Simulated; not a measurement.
# HfTi (P-6m2): convergence with k mesh

Aim: find how far k mesh must go before the results for HfTi settle, at r2SCAN. This setting moves, with any that are tied to it; all else stays.

Program: an electronic-structure code. These are calculated values, not measurements. Logs are shortened: lines on timing, memory, paths and dates and some standing lists are left out, and cuts for length are marked.

## 1. Starting point

Symmetry: P-6m2, No. 187, hexagonal system. Conventional cell: a = 3.086 Å, b = 3.086 Å, c = 4.829 Å, α = 90.00°, β = 90.00°, γ = 120.00°. Around Hf (site symmetry -6m2) lie 6 Ti at 3.00 Å and 6 Hf at 3.09 Å. Around Ti (site symmetry -6m2) lie 6 Hf at 3.00 Å and 6 Ti at 3.09 Å.

The cell comes from a database or a generator and needn't be the stable form of this composition.

## 2. With k mesh 3 × 3 × 2

input.yaml reads:

```yaml
crystal:
  lattice:
    - [3.0861482988, 0.0, 0.0]
    - [-1.5430741494, 2.6726828266, 0.0]
    - [0.0, 0.0, 4.82925934]
  atoms:
    - { symbol: Hf, position: [0.6666666667, 0.3333333333, 0.5] }
    - { symbol: Ti, position: [0.3333333333, 0.6666666667, 0.0] }
hamiltonian:
  xc: r2scan
  pseudopotentials: { kind: paw_fr }
magnetization:
  noncollinear: true
  spin_orbit: true
kpoints:
  mp_grid: { grid: [3, 3, 2] }
scf:
  occupations: { method: fermi_dirac, width: 0.05 }
output:
  forces: true
  stress: true
  eigenvalues: true
```

Potentials or basis: built-in PAW.

Run with:

```console
$ dft run input.yaml --threads 2 --pin off --max-ram 5632MiB --backend cpu --events-out ev --progress --plain --runs-dir out
```

Standard output:

```text
Warning: RAYON_NUM_THREADS=2 ignored (pool sized by the plan → 2); use --threads N
Engine: dft, aarch64-unknown-linux-gnu
Pseudopotentials: kind: paw_fr
Pseudopotential: Hf, paw_fr, valence charge 26, recommended cutoff 500 eV (meta_gga), Hf.paw#standard-fr
Pseudopotential: Ti, paw_fr, valence charge 12, recommended cutoff 500 eV (meta_gga), Ti.paw#standard-fr
Functional definition: r2SCAN
  parameter k0 = 0.174
  parameter k1 = 0.065
  parameter a1 = 4.9479
  exchange = r2scan_x(k0 = k0, k1 = k1, a1 = a1)
  correlation = r2scan_c
non-collinear run that drives no moment, with spin-orbit: no starting moment large enough to seed its density (crystal.atoms[].spin), no starting occupations that ask for one, no magnetisation constraint and no magnetic field, so the semilocal B_xc is pinned to zero
Crystal: 2 atoms, lattice volume = 39.833 Å³
Basis set: ecut = 500 eV, 1001 PW (Γ), exchange–correlation on 96×96×144 points (64 copies of the dense FFT grid, shifted against one another)
Bands: 46, of which v1, the nominal top of the filled ones, is band 38 counted from 1 (37 counted from 0)
Symmetry: 12 space group operations + 12 with time reversal
Magnetic group: BNS 187.210 (UNI 1440), of the structure as read, at distance tolerance 3.4e-5 Å
k-points: 6 of 18 (time reversal used)
Projection manifold: j_resolved (fully-relativistic pseudo-atomic orbitals)
Non-local potential: Hf, projectors of the file, l = 0: 3, l = 1: 4, l = 2: 4, l = 3: 6
Non-local potential: Ti, projectors of the file, l = 0: 3, l = 1: 4, l = 2: 6, l = 3: 2
PAW form: soft (Blöchl's): semilocal exchange-correlation on the pseudo side does not see the compensation charge
PAW frozen core: Hf, regenerated for the run's functional (the file was generated under x = pbe(κ = 0.804, μ = 0.2195149727645171), c = pbe(β = 0.06672455060314922))
PAW frozen core: Ti, regenerated for the run's functional (the file was generated under x = pbe(κ = 0.804, μ = 0.2195149727645171), c = pbe(β = 0.06672455060314922))
PAW one-centre angular grid: Hf, 974 points (default); XC on 224 Gauss nodes
PAW one-centre angular grid: Ti, 590 points (default); XC on 323 of its mesh's 2605 points in the sphere
Initial density: superposition of atomic densities (chi_scale 0.1, normalization cell, long waves kept (reshape's long-wave potential 0.00 eV rms))
Initial wavefunctions: pseudopotential atomic-orbital guess
Functional: x = r2scan, c = r2scan; τ floored in thin density (d = 2e-4 eV/Å³)
SCF iter   1: F=—  HF=-18211.813979 eV  |F-HF|=—  |Δ(HF+E_count)|=         —  Δρ=9.06e-2  dr2=6.40e0  dr2_τ=2.92e-2  dr2_m=0.00e0 (ungated)  ethr=3.10e-3  |M|=0.00e0 ∫|m|=0.00e0 μB  |m|>n=0.0e0 m-floor=0.0e0 τ_xc=0.0e0  β_m=0.30  ⟨swp⟩=4.8  Hψ=1091  notcnv=0
preconditioner: auto → Kerker (q_TF=auto, 2.707 Å⁻¹)  [metal: Δε(μ)=0.026 eV  Ē_g=13.378 eV  σ=0.050 eV  W_gap=0.13  n_scr=22 (ndim 8)  ℏωp=30.0 eV  f_vac=0.000  D(μ)=1.58/eV (n_scr^D=10)]
spin=Noncollinear: Kerker preconditioning applied to the charge; magnetization (m_x, m_y, m_z) channels mix plain (no charge-response kernel on spin).
SCF iter   2: F=—  HF=-18211.140203 eV  |F-HF|=—  |Δ(HF+E_count)|=   6.74e-1  Δρ=3.79e-2  dr2=7.35e-1  dr2_τ=1.22e-2  dr2_m=0.00e0 (ungated)  ethr=3.10e-3  |M|=0.00e0 ∫|m|=0.00e0 μB  |m|>n=0.0e0 m-floor=0.0e0 τ_xc=0.0e0  β_m=0.37  ⟨swp⟩=2.8  Hψ=580  notcnv=0  defer=4
preconditioner: auto → Resta (q_TF=auto, 2.707 Å⁻¹)  ε∞=6.6  [insulator: Δε(μ)=0.364 eV  Ē_g=12.655 eV  σ=0.050 eV  W_gap=0.95  n_scr=22 (ndim 8)  ℏωp=30.0 eV  f_vac=0.000  D(μ)=0.20/eV (n_scr^D=0)  ε∞_Penn≈6.6]
spin=Noncollinear: Resta preconditioning applied to the charge; magnetization (m_x, m_y, m_z) channels mix plain (no charge-response kernel on spin).
SCF iter   3: F=—  HF=-18211.098734 eV  |F-HF|=—  |Δ(HF+E_count)|=   4.15e-2  Δρ=1.85e-2  dr2=1.33e-1  dr2_τ=1.36e-3  dr2_m=0.00e0 (ungated)  ethr=1.93e-3  |M|=0.00e0 ∫|m|=0.00e0 μB  |m|>n=0.0e0 m-floor=0.0e0 τ_xc=0.0e0  β_m=0.58  ⟨swp⟩=2.7  Hψ=354  notcnv=0  defer=4
SCF iter   4: F=—  HF=-18211.114027 eV  |F-HF|=—  |Δ(HF+E_count)|=   1.53e-2  Δρ=7.97e-3  dr2=4.29e-2  dr2_τ=5.10e-4  dr2_m=0.00e0 (ungated)  ethr=3.51e-4  |M|=0.00e0 ∫|m|=0.00e0 μB  |m|>n=0.0e0 m-floor=0.0e0 τ_xc=0.0e0  β_m=0.55  ⟨swp⟩=2.8  Hψ=483  notcnv=0
SCF iter   5: F=—  HF=-18211.109884 eV  |F-HF|=—  |Δ(HF+E_count)|=   4.14e-3  Δρ=2.85e-3  dr2=2.81e-3  dr2_τ=5.18e-5  dr2_m=0.00e0 (ungated)  ethr=1.13e-4  |M|=0.00e0 ∫|m|=0.00e0 μB  |m|>n=0.0e0 m-floor=0.0e0 τ_xc=0.0e0  β_m=0.59  ⟨swp⟩=2.2  Hψ=529  notcnv=0
SCF iter   6: F=—  HF=-18211.110320 eV  |F-HF|=—  |Δ(HF+E_count)|=   4.36e-4  Δρ=1.01e-3  dr2=3.19e-4  dr2_τ=6.04e-6  dr2_m=0.00e0 (ungated)  ethr=7.40e-6  |M|=0.00e0 ∫|m|=0.00e0 μB  |m|>n=0.0e0 m-floor=0.0e0 τ_xc=0.0e0  β_m=0.80  ⟨swp⟩=2.0  Hψ=424  notcnv=0
SCF iter   7: F=—  HF=-18211.110530 eV  |F-HF|=—  |Δ(HF+E_count)|=   2.10e-4  Δρ=2.63e-4  dr2=3.15e-5  dr2_τ=6.13e-7  dr2_m=0.00e0 (ungated)  ethr=8.39e-7  |M|=0.00e0 ∫|m|=0.00e0 μB  |m|>n=0.0e0 m-floor=0.0e0 τ_xc=0.0e0  β_m=0.84  ⟨swp⟩=2.0  Hψ=547  notcnv=0
SCF iter   8: F=—  HF=-18211.110538 eV  |F-HF|=—  |Δ(HF+E_count)|=   7.69e-6  Δρ=6.17e-5  dr2=3.77e-6  dr2_τ=3.72e-8  dr2_m=0.00e0 (ungated)  ethr=8.28e-8  |M|=0.00e0 ∫|m|=0.00e0 μB  |m|>n=0.0e0 m-floor=0.0e0 τ_xc=0.0e0  β_m=0.92  ⟨swp⟩=2.0  Hψ=500  notcnv=0
SCF iter   9: F=—  HF=-18211.110538 eV  |F-HF|=—  |Δ(HF+E_count)|=   2.06e-7  Δρ=2.32e-5  dr2=4.87e-7  dr2_τ=1.15e-9  dr2_m=0.00e0 (ungated)  ethr=9.92e-9  |M|=0.00e0 ∫|m|=0.00e0 μB  |m|>n=0.0e0 m-floor=0.0e0 τ_xc=0.0e0  β_m=0.96  ⟨swp⟩=2.0  Hψ=499  notcnv=0
SCF iter  10: F=-18211.110538 eV  HF=-18211.110538 eV  |F-HF|=2.89e-8  |Δ(HF+E_count)|=   3.01e-8  Δρ=6.57e-6  dr2=3.65e-8  dr2_τ=7.77e-10  dr2_m=0.00e0 (ungated)  ethr=2.63e-10  |M|=0.00e0 ∫|m|=0.00e0 μB  |m|>n=0.0e0 m-floor=0.0e0 τ_xc=0.0e0  ⟨swp⟩=5.0  Hψ=1105  notcnv=0
SCF 1 converged in 10 iterations: F = -18211.110538 eV  dr2 = 3.65e-8
SCF converged after 10 iterations
Magnetization: |M| = 0.0000 μB,  M = (+0.0000, +0.0000, +0.0000) μB
Absolute magnetization: 0.0000 μB (∫|m|)
  site 0: m = (+0.0000, +0.0000, +0.0000) μB, |m| = 0.0000 μB  (R = 1.24 Å)
  site 1: m = (+0.0000, +0.0000, +0.0000) μB, |m| = 0.0000 μB  (R = 1.24 Å)
Free energy (F): -18211.110538 eV
Harris-Foulkes:  -18211.110538 eV  (|F-HF|=2.89e-8)
Internal energy: -18211.102881 eV  (E = F + TS)
E sigma→0 (E₀):  -18211.106710 eV
Entropy (-TS):   -0.007657 eV (-3.828 meV/atom)
Fermi energy:    16.930505 eV
--- Per-component energies (eV) ---
  E_band       = -179.758766
  E_kinetic    = 697.393529
  E_local      = -6448.044412  (includes V_loc(G=0)·N_el)
  E_nonlocal   = -1242.739732
  E_hartree    = 2987.957207
  E_xc         = -376.143284
  E_vxc        = -426.251050  (∫ρ·V_xc dr)
  E_paw        = -7982.568224  (= ΣΔE_a)
  E_vpaw       = 1240.343956  (= ΣTr[D̂ρ^β])
  E_aug_tail   = 0.000090  (compensation charges beyond the density's cutoff)
  E_vtau       = 23.629935  (kinetic-family band-sum trace: ∫τ·v_τ [+ j·A + Jᵃ·Aᵃ] dr)
  E_ewald      = -5847.021979
  E_core_change = 0.063923  (= ΣΔE_core)
  E_smearing   = -0.007657  (= −TS)
  E_closure    = -0.000000  (closes the sum)
  Σ components = -18211.110538   (vs F -18211.110538, Δ=0.00e0)
--- Forces (eV/Å), atoms counted from 1 ---
  atom   1  Hf     0.00000000     0.00000000    -0.00000000
  atom   2  Ti     0.00000000    -0.00000000     0.00000000
  max |Σ_I F_I| component: 1.48e-16 eV/Å
--- Stress (GPa, compression-positive) ---
       -0.175755       0.000000      -0.000000
        0.000000      -0.175755      -0.000000
       -0.000000      -0.000000      -2.699135
  P = ⅓ Tr σ = -1.0169 GPa (-10.169 kbar)
--- Band table (eV; the first three rows and the last of 6) ---
  k-point 0: bands = ["-46.3567", "-46.3567", "-42.4394", "-42.4394", "-19.8906", "-19.8906", "-17.9772", "-17.9772", "-17.3751", "-17.3751", "-17.2201", "-17.2201", "-12.2420", "-12.2420", "-11.8580", "-11.8580", "4.2544", "4.2544", "4.2663", "4.2663", "4.2980", "4.2980", "5.9969", "5.9969", "6.0060", "6.0060", "6.0228", "6.0228", "6.0689", "6.0689", "9.6806", "9.6806", "13.6685", "13.6685", "17.5621", "17.5621", "17.7764", "17.7764", "17.8482", "17.8482", "18.1683", "18.1683", "18.6954", "18.6954", "18.7197", "18.7197"]
  k-point 1: bands = ["-46.3561", "-46.3561", "-42.4404", "-42.4404", "-19.8739", "-19.8739", "-17.9871", "-17.9871", "-17.3699", "-17.3699", "-17.2196", "-17.2196", "-12.2791", "-12.2791", "-11.8591", "-11.8591", "4.2536", "4.2536", "4.2670", "4.2670", "4.2984", "4.2984", "5.9953", "5.9953", "6.0071", "6.0071", "6.0233", "6.0233", "6.0694", "6.0694", "11.1213", "11.1213", "12.4696", "12.4696", "16.9754", "16.9754", "17.2636", "17.2636", "17.6514", "17.6514", "17.6839", "17.6839", "17.8413", "17.8413", "18.0433", "18.0433"]
  k-point 2: bands = ["-46.3093", "-46.3093", "-42.4095", "-42.4095", "-20.0170", "-20.0170", "-18.0478", "-18.0478", "-17.4478", "-17.4478", "-17.3238", "-17.3238", "-12.4994", "-12.4994", "-12.1605", "-12.1605", "4.2535", "4.2535", "4.2673", "4.2673", "4.2999", "4.2999", "5.9997", "5.9997", "6.0090", "6.0090", "6.0297", "6.0297", "6.0556", "6.0556", "12.4803", "12.4803", "14.8594", "14.8594", "15.3168", "15.3168", "16.1961", "16.1961", "17.7907", "17.7907", "17.9311", "17.9311", "18.0364", "18.0364", "19.3667", "19.3667"]
  k-point 5: bands = ["-46.2855", "-46.2855", "-42.3945", "-42.3945", "-20.0939", "-20.0812", "-18.0896", "-18.0803", "-17.4364", "-17.4361", "-17.4285", "-17.4139", "-12.5468", "-12.5401", "-12.3753", "-12.3750", "4.2522", "4.2536", "4.2657", "4.2678", "4.2986", "4.2994", "6.0013", "6.0043", "6.0047", "6.0057", "6.0221", "6.0243", "6.0588", "6.0605", "15.2894", "15.3279", "15.4191", "15.4847", "15.4966", "15.7064", "15.7091", "15.8534", "16.3488", "16.6149", "16.7474", "16.8809", "19.0344", "19.0799", "19.1094", "19.1909"]
```

Wall time 5.4 s (2 threads of Arm Neoverse V2, shared host); peak memory 0.58 GiB.

What came out:

```yaml
Free_energy: -18211.1105 eV
Pressure: -1.0 GPa
Band_gap_on_the_k_mesh: none (metal or under the smearing width)
```

## 3. With k mesh 4 × 4 × 2

Changes to input.yaml since step 2:

```diff
@@ -15,3 +15,3 @@
 kpoints:
-  mp_grid: { grid: [3, 3, 2] }
+  mp_grid: { grid: [4, 4, 2] }
 scf:
```

Potentials or basis: built-in PAW.

Run with:

```console
$ dft run input.yaml --threads 2 --pin off --max-ram 5632MiB --backend cpu --events-out ev --progress --plain --runs-dir out
```

Run time: 5.8 s. Hardware: 2 threads of Arm Neoverse V2, shared host; peak memory 0.59 GiB.

What came out:

| Item | Value |
| --- | --- |
| Free energy | -18210.9949 eV |
| Pressure | -0.6 GPa |
| Band gap on the k mesh | none (metal or under the smearing width) |

## 4. With k mesh 5 × 5 × 3

Changes to input.yaml since step 3:

```diff
@@ -15,3 +15,3 @@
 kpoints:
-  mp_grid: { grid: [4, 4, 2] }
+  mp_grid: { grid: [5, 5, 3] }
 scf:
```

Run with:

```console
$ dft run input.yaml --threads 2 --pin off --max-ram 5632MiB --backend cpu --events-out ev --progress --plain --runs-dir out
```

Run time: 7.2 s. Hardware: 2 threads of Arm Neoverse V2, shared host; peak memory 0.61 GiB.

What came out:

```yaml
Free_energy: -18211.0267 eV
Pressure: -0.4 GPa
Band_gap_on_the_k_mesh: none (metal or under the smearing width)
```

## 5. With k mesh 6 × 6 × 3

Changes to input.yaml since step 4:

```diff
@@ -15,3 +15,3 @@
 kpoints:
-  mp_grid: { grid: [5, 5, 3] }
+  mp_grid: { grid: [6, 6, 3] }
 scf:
```

Run with:

```console
$ dft run input.yaml --threads 2 --pin off --max-ram 5632MiB --backend cpu --events-out ev --progress --plain --runs-dir out
```

Run time: 9.4 s. Hardware: 2 threads of Arm Neoverse V2, shared host; peak memory 0.63 GiB.

Results:

| Quantity | Value |
| --- | --- |
| Free energy | -18211.0041 eV |
| Pressure | 0.6 GPa |
| Band gap on the k mesh | none (metal or under the smearing width) |

## 6. With k mesh 7 × 7 × 4

Changes to input.yaml since step 5:

```diff
@@ -15,3 +15,3 @@
 kpoints:
-  mp_grid: { grid: [6, 6, 3] }
+  mp_grid: { grid: [7, 7, 4] }
 scf:
```

Potentials or basis: built-in PAW.

Run with:

```console
$ dft run input.yaml --threads 2 --pin off --max-ram 5632MiB --backend cpu --events-out ev --progress --plain --runs-dir out
```

Wall time 14 s (2 threads of Arm Neoverse V2, shared host); peak memory 0.67 GiB.

Results (log left out):

```yaml
Free_energy: -18211.0398 eV
Pressure: 0.1 GPa
Band_gap_on_the_k_mesh: none (metal or under the smearing width)
```

## 7. With k mesh 9 × 9 × 5

Changes to input.yaml since step 6:

```diff
@@ -15,3 +15,3 @@
 kpoints:
-  mp_grid: { grid: [7, 7, 4] }
+  mp_grid: { grid: [9, 9, 5] }
 scf:
```

Run with:

```console
$ dft run input.yaml --threads 2 --pin off --max-ram 5632MiB --backend cpu --events-out ev --progress --plain --runs-dir out
```

Wall time 20 s (2 threads of Arm Neoverse V2, shared host); peak memory 0.69 GiB.

Results (log left out):

| Quantity | Value |
| --- | --- |
| Free energy | -18211.0389 eV |
| Pressure | -0.2 GPa |
| Band gap on the k mesh | none (metal or under the smearing width) |

## 8. With k mesh 11 × 11 × 6

Changes to input.yaml since step 7:

```diff
@@ -15,3 +15,3 @@
 kpoints:
-  mp_grid: { grid: [9, 9, 5] }
+  mp_grid: { grid: [11, 11, 6] }
 scf:
```

Run with:

```console
$ dft run input.yaml --threads 2 --pin off --max-ram 5632MiB --backend cpu --events-out ev --progress --plain --runs-dir out
```

It took 35 s on 2 threads of Arm Neoverse V2, shared host; peak memory 0.76 GiB.

The run converged. Its results:

* Free energy: -18211.0380 eV
* Pressure: 0.0 GPa
* Band gap on the k mesh: none (metal or under the smearing width)

## 9. With k mesh 14 × 14 × 8

Changes to input.yaml since step 8:

```diff
@@ -15,3 +15,3 @@
 kpoints:
-  mp_grid: { grid: [11, 11, 6] }
+  mp_grid: { grid: [14, 14, 8] }
 scf:
```

Potentials or basis: built-in PAW.

Run with:

```console
$ dft run input.yaml --threads 2 --pin off --max-ram 5632MiB --backend cpu --events-out ev --progress --plain --runs-dir out
```

It took 60 s on 2 threads of Arm Neoverse V2, shared host; peak memory 0.93 GiB.

The run converged. Its results:

- Free energy: -18211.0374 eV
- Pressure: 0.0 GPa
- Band gap on the k mesh: none (metal or under the smearing width)

## 10. With k mesh 16 × 16 × 9

Changes to input.yaml since step 9:

```diff
@@ -15,3 +15,3 @@
 kpoints:
-  mp_grid: { grid: [14, 14, 8] }
+  mp_grid: { grid: [16, 16, 9] }
 scf:
```

Run with:

```console
$ dft run input.yaml --threads 2 --pin off --max-ram 5632MiB --backend cpu --events-out ev --progress --plain --runs-dir out
```

Wall time 75 s (2 threads of Arm Neoverse V2, shared host); peak memory 1 GiB.

It converged, with:

- Free energy: -18211.0376 eV
- Pressure: 0.0 GPa
- Band gap on the k mesh: none (metal or under the smearing width)

## 11. Result

```tsv
k mesh	energy less the tightest run, at zero smearing (meV/atom)	pressure (GPa)	SCF cycles	CPU time (s)	peak memory (GiB)
3 × 3 × 2	-37.85	-1.02	10	10	0.58
4 × 4 × 2	21.36	-0.63	10	11	0.59
5 × 5 × 3	7.85	-0.38	11	14	0.61
6 × 6 × 3	19.97	0.57	11	18	0.63
7 × 7 × 4	-0.89	0.08	11	27	0.67
9 × 9 × 5	-1.21	-0.20	11	40	0.69
11 × 11 × 6	-0.10	0.00	11	68	0.76
14 × 14 × 8	0.02	-0.05	11	120	0.93
16 × 16 × 9	0.00	-0.03	11	150	1
```

Against the tightest run, the energy stays within 1 meV/atom from 11 × 11 × 6 on; the pressure stays within 0.1 GPa from 11 × 11 × 6 on. Meshes of other sizes hit other points, so gaps and Fermi surfaces needn't settle smoothly. The tightest run that finished is the yardstick and may itself not be fully converged.

Caveats: the PAW data sets come from PBE, with cores solved anew for the run's functional, which leaves a small shift of forces and pressure.
